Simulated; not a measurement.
## Molecular dynamics of NaLaMgWO6

Input:

```yaml
crystal:
  lattice:
    - [-5.666328, -5.661568, 0.0]
    - [5.666328, -5.661568, 0.0]
    - [-0.00786, 0.0, 8.038526]
  atoms:
    - { symbol: Na, position: [0.993288, 0.256712, 0.998019] }
    - { symbol: Na, position: [0.006712, 0.743288, 0.001981] }
    - { symbol: La, position: [0.000353, 0.249647, 0.501751] }
    - { symbol: La, position: [0.999647, 0.750353, 0.498249] }
    - { symbol: Mg, position: [0.250977, 0.499023, 0.242895] }
    - { symbol: Mg, position: [0.749023, 0.500977, 0.757105] }
    - { symbol: W, position: [0.2501225, 0.4998775, 0.762475] }
    - { symbol: W, position: [0.7498775, 0.5001225, 0.237525] }
    - { symbol: O, position: [0.2902375, 0.4597625, 0.989496] }
    - { symbol: O, position: [0.2130135, 0.5369865, 0.506016] }
    - { symbol: O, position: [0.255178, 0.740701, 0.775435] }
    - { symbol: O, position: [0.009299, 0.494822, 0.775435] }
    - { symbol: O, position: [0.507596, 0.501875, 0.303185] }
    - { symbol: O, position: [0.748125, 0.742404, 0.303185] }
    - { symbol: O, position: [0.251875, 0.257596, 0.696815] }
    - { symbol: O, position: [0.492404, 0.498125, 0.696815] }
    - { symbol: O, position: [0.990701, 0.505178, 0.224565] }
    - { symbol: O, position: [0.744822, 0.259299, 0.224565] }
    - { symbol: O, position: [0.7869865, 0.4630135, 0.493984] }
    - { symbol: O, position: [0.7097625, 0.5402375, 0.010504] }
    - { symbol: Na, position: [0.493288, 0.756712, 0.998019] }
    - { symbol: Na, position: [0.506712, 0.243288, 0.001981] }
    - { symbol: La, position: [0.500353, 0.749647, 0.501751] }
    - { symbol: La, position: [0.499647, 0.250353, 0.498249] }
    - { symbol: Mg, position: [0.750977, 0.999023, 0.242895] }
    - { symbol: Mg, position: [0.249023, 0.000977, 0.757105] }
    - { symbol: W, position: [0.7501225, 0.9998775, 0.762475] }
    - { symbol: W, position: [0.2498775, 0.0001225, 0.237525] }
    - { symbol: O, position: [0.7902375, 0.9597625, 0.989496] }
    - { symbol: O, position: [0.7130135, 0.0369865, 0.506016] }
    - { symbol: O, position: [0.755178, 0.240701, 0.775435] }
    - { symbol: O, position: [0.509299, 0.994822, 0.775435] }
    - { symbol: O, position: [0.007596, 0.001875, 0.303185] }
    - { symbol: O, position: [0.248125, 0.242404, 0.303185] }
    - { symbol: O, position: [0.751875, 0.757596, 0.696815] }
    - { symbol: O, position: [0.992404, 0.998125, 0.696815] }
    - { symbol: O, position: [0.490701, 0.005178, 0.224565] }
    - { symbol: O, position: [0.244822, 0.759299, 0.224565] }
    - { symbol: O, position: [0.2869865, 0.9630135, 0.493984] }
    - { symbol: O, position: [0.2097625, 0.0402375, 0.010504] }
basis:
  ecutwfc: 420.0
kpoints:
  mp_grid: { grid: [1, 1, 1] }
hamiltonian:
  xc: pbesol
scf:
  occupations: { method: fermi_dirac, width: 0.05 }
  lower_state_search: "off"
md:
  timestep: 1
  n_steps: 290
  ensemble: nvt_langevin
  temperature: 700.0
  initial_velocities: maxwell_boltzmann
  seed: 856767
  friction: 0.02
```

Run as:

```bash
$ dft run input.yaml --threads 2 --pin off --max-ram 5120MiB --backend cpu --events-out ev --progress --plain --runs-dir out
```

It starts from an unrelaxed structure (largest force component 1.68 eV/Å).

Output, in part (step lines):

```
md step     0: t =     0.00 fs  T =   682.5 K  F+E_penalty+E_count = -92728.82491805 eV  E_kin = 3.528798 eV  (10 SCF iters)
md step     1: t =     1.00 fs  T =   684.1 K  F+E_penalty+E_count = -92728.81453264 eV  E_kin = 3.536887 eV  (9 SCF iters)
md step     2: t =     2.00 fs  T =   679.0 K  F+E_penalty+E_count = -92728.80500517 eV  E_kin = 3.510584 eV  (9 SCF iters)
md step     3: t =     3.00 fs  T =   668.9 K  F+E_penalty+E_count = -92728.79230393 eV  E_kin = 3.458261 eV  (9 SCF iters)
md step     4: t =     4.00 fs  T =   684.2 K  F+E_penalty+E_count = -92728.77085255 eV  E_kin = 3.537332 eV  (9 SCF iters)
md step     5: t =     5.00 fs  T =   637.2 K  F+E_penalty+E_count = -92728.74063794 eV  E_kin = 3.294570 eV  (7 SCF iters)
md step     6: t =     6.00 fs  T =   627.5 K  F+E_penalty+E_count = -92728.70334324 eV  E_kin = 3.244340 eV  (7 SCF iters)
md step     7: t =     7.00 fs  T =   646.1 K  F+E_penalty+E_count = -92728.65518635 eV  E_kin = 3.340562 eV  (7 SCF iters)
[... lines left out ...]
```

The steps, from the saved trajectory:

| time (fs) | T (K) | potential energy less start (eV) |
| --- | --- | --- |
| 0 | 682 | 0.000 |
| 9 | 646 | 0.301 |
| 18 | 454 | 1.573 |
| 27 | 463 | 2.126 |
| 36 | 592 | 1.860 |
| 45 | 562 | 2.102 |
| 54 | 663 | 2.028 |
| 63 | 605 | 2.528 |
| 72 | 611 | 3.127 |
| 81 | 628 | 2.769 |
| 90 | 510 | 3.204 |
| 99 | 707 | 2.501 |
| 108 | 688 | 2.466 |
| 117 | 555 | 2.440 |
| 126 | 599 | 2.448 |
| 135 | 471 | 2.804 |
| 144 | 442 | 2.934 |
| 153 | 592 | 2.536 |
| 162 | 673 | 2.581 |
| 171 | 774 | 2.084 |
| 180 | 770 | 1.993 |
| 189 | 690 | 2.196 |
| 198 | 701 | 2.548 |
| 207 | 647 | 2.617 |
| 216 | 667 | 2.442 |
| 225 | 649 | 2.772 |
| 234 | 718 | 2.808 |
| 243 | 635 | 2.993 |
| 252 | 568 | 3.082 |
| 261 | 641 | 3.027 |
| 270 | 746 | 2.755 |
| 279 | 711 | 3.002 |
| 288 | 599 | 3.429 |

The run went to its last step. A run of 0.29 ps of so small a system gives no equilibrium averages. Limits of this set-up: coarse k mesh.

Mean squared displacements from the first frame to the last, about the centre of mass: Na 0.05 Å², La 0.06 Å², Mg 0.02 Å², W 0.03 Å², O 0.09 Å².

Last frame:

```xyz
40
Lattice="-5.6663 -5.6616 0.0000 5.6663 -5.6616 0.0000 -0.0079 0.0000 8.0385" Properties=species:S:1:pos:R:3
Na -4.051 -7.117 8.223
Na 4.465 -4.365 0.035
La 1.226 -1.477 4.220
La -1.276 -9.968 3.738
Mg 1.545 -4.337 1.923
Mg -1.392 -7.024 6.097
W 1.448 -4.166 6.271
W -1.416 -7.254 1.914
O 1.234 -4.316 8.029
O 1.947 -4.587 4.104
O 2.864 -5.356 6.257
O 2.283 -2.550 6.170
O 0.149 -6.074 2.342
O -0.193 -8.641 2.303
O 0.051 -3.013 5.504
O 0.084 -5.604 5.673
O -2.735 -8.471 2.086
O -2.382 -5.492 1.821
O -1.934 -7.253 3.830
O -1.263 -7.296 0.049
Na 1.356 -6.961 7.968
Na -1.412 -4.317 0.056
La 1.389 -6.954 4.100
La -1.484 -4.407 3.989
Mg 1.512 -9.883 1.810
Mg -1.337 -1.253 5.996
W 1.597 -9.893 6.005
W -1.309 -1.445 1.833
O 1.273 -10.056 7.773
O -3.784 -4.317 3.921
O -2.700 -5.649 6.155
O 2.884 -8.581 6.005
O 0.076 -0.004 2.288
O -0.203 -2.760 2.390
O 0.402 -8.460 5.680
O 0.086 -11.233 5.616
O -2.781 -2.535 1.898
O 3.029 -5.622 1.604
O 4.036 -6.725 4.023
O -0.817 -1.658 0.089
```

Run time: 17 min on 2 threads of AMD EPYC 7B13 (Zen 3), on a shared host, peak memory 0.79 GiB.
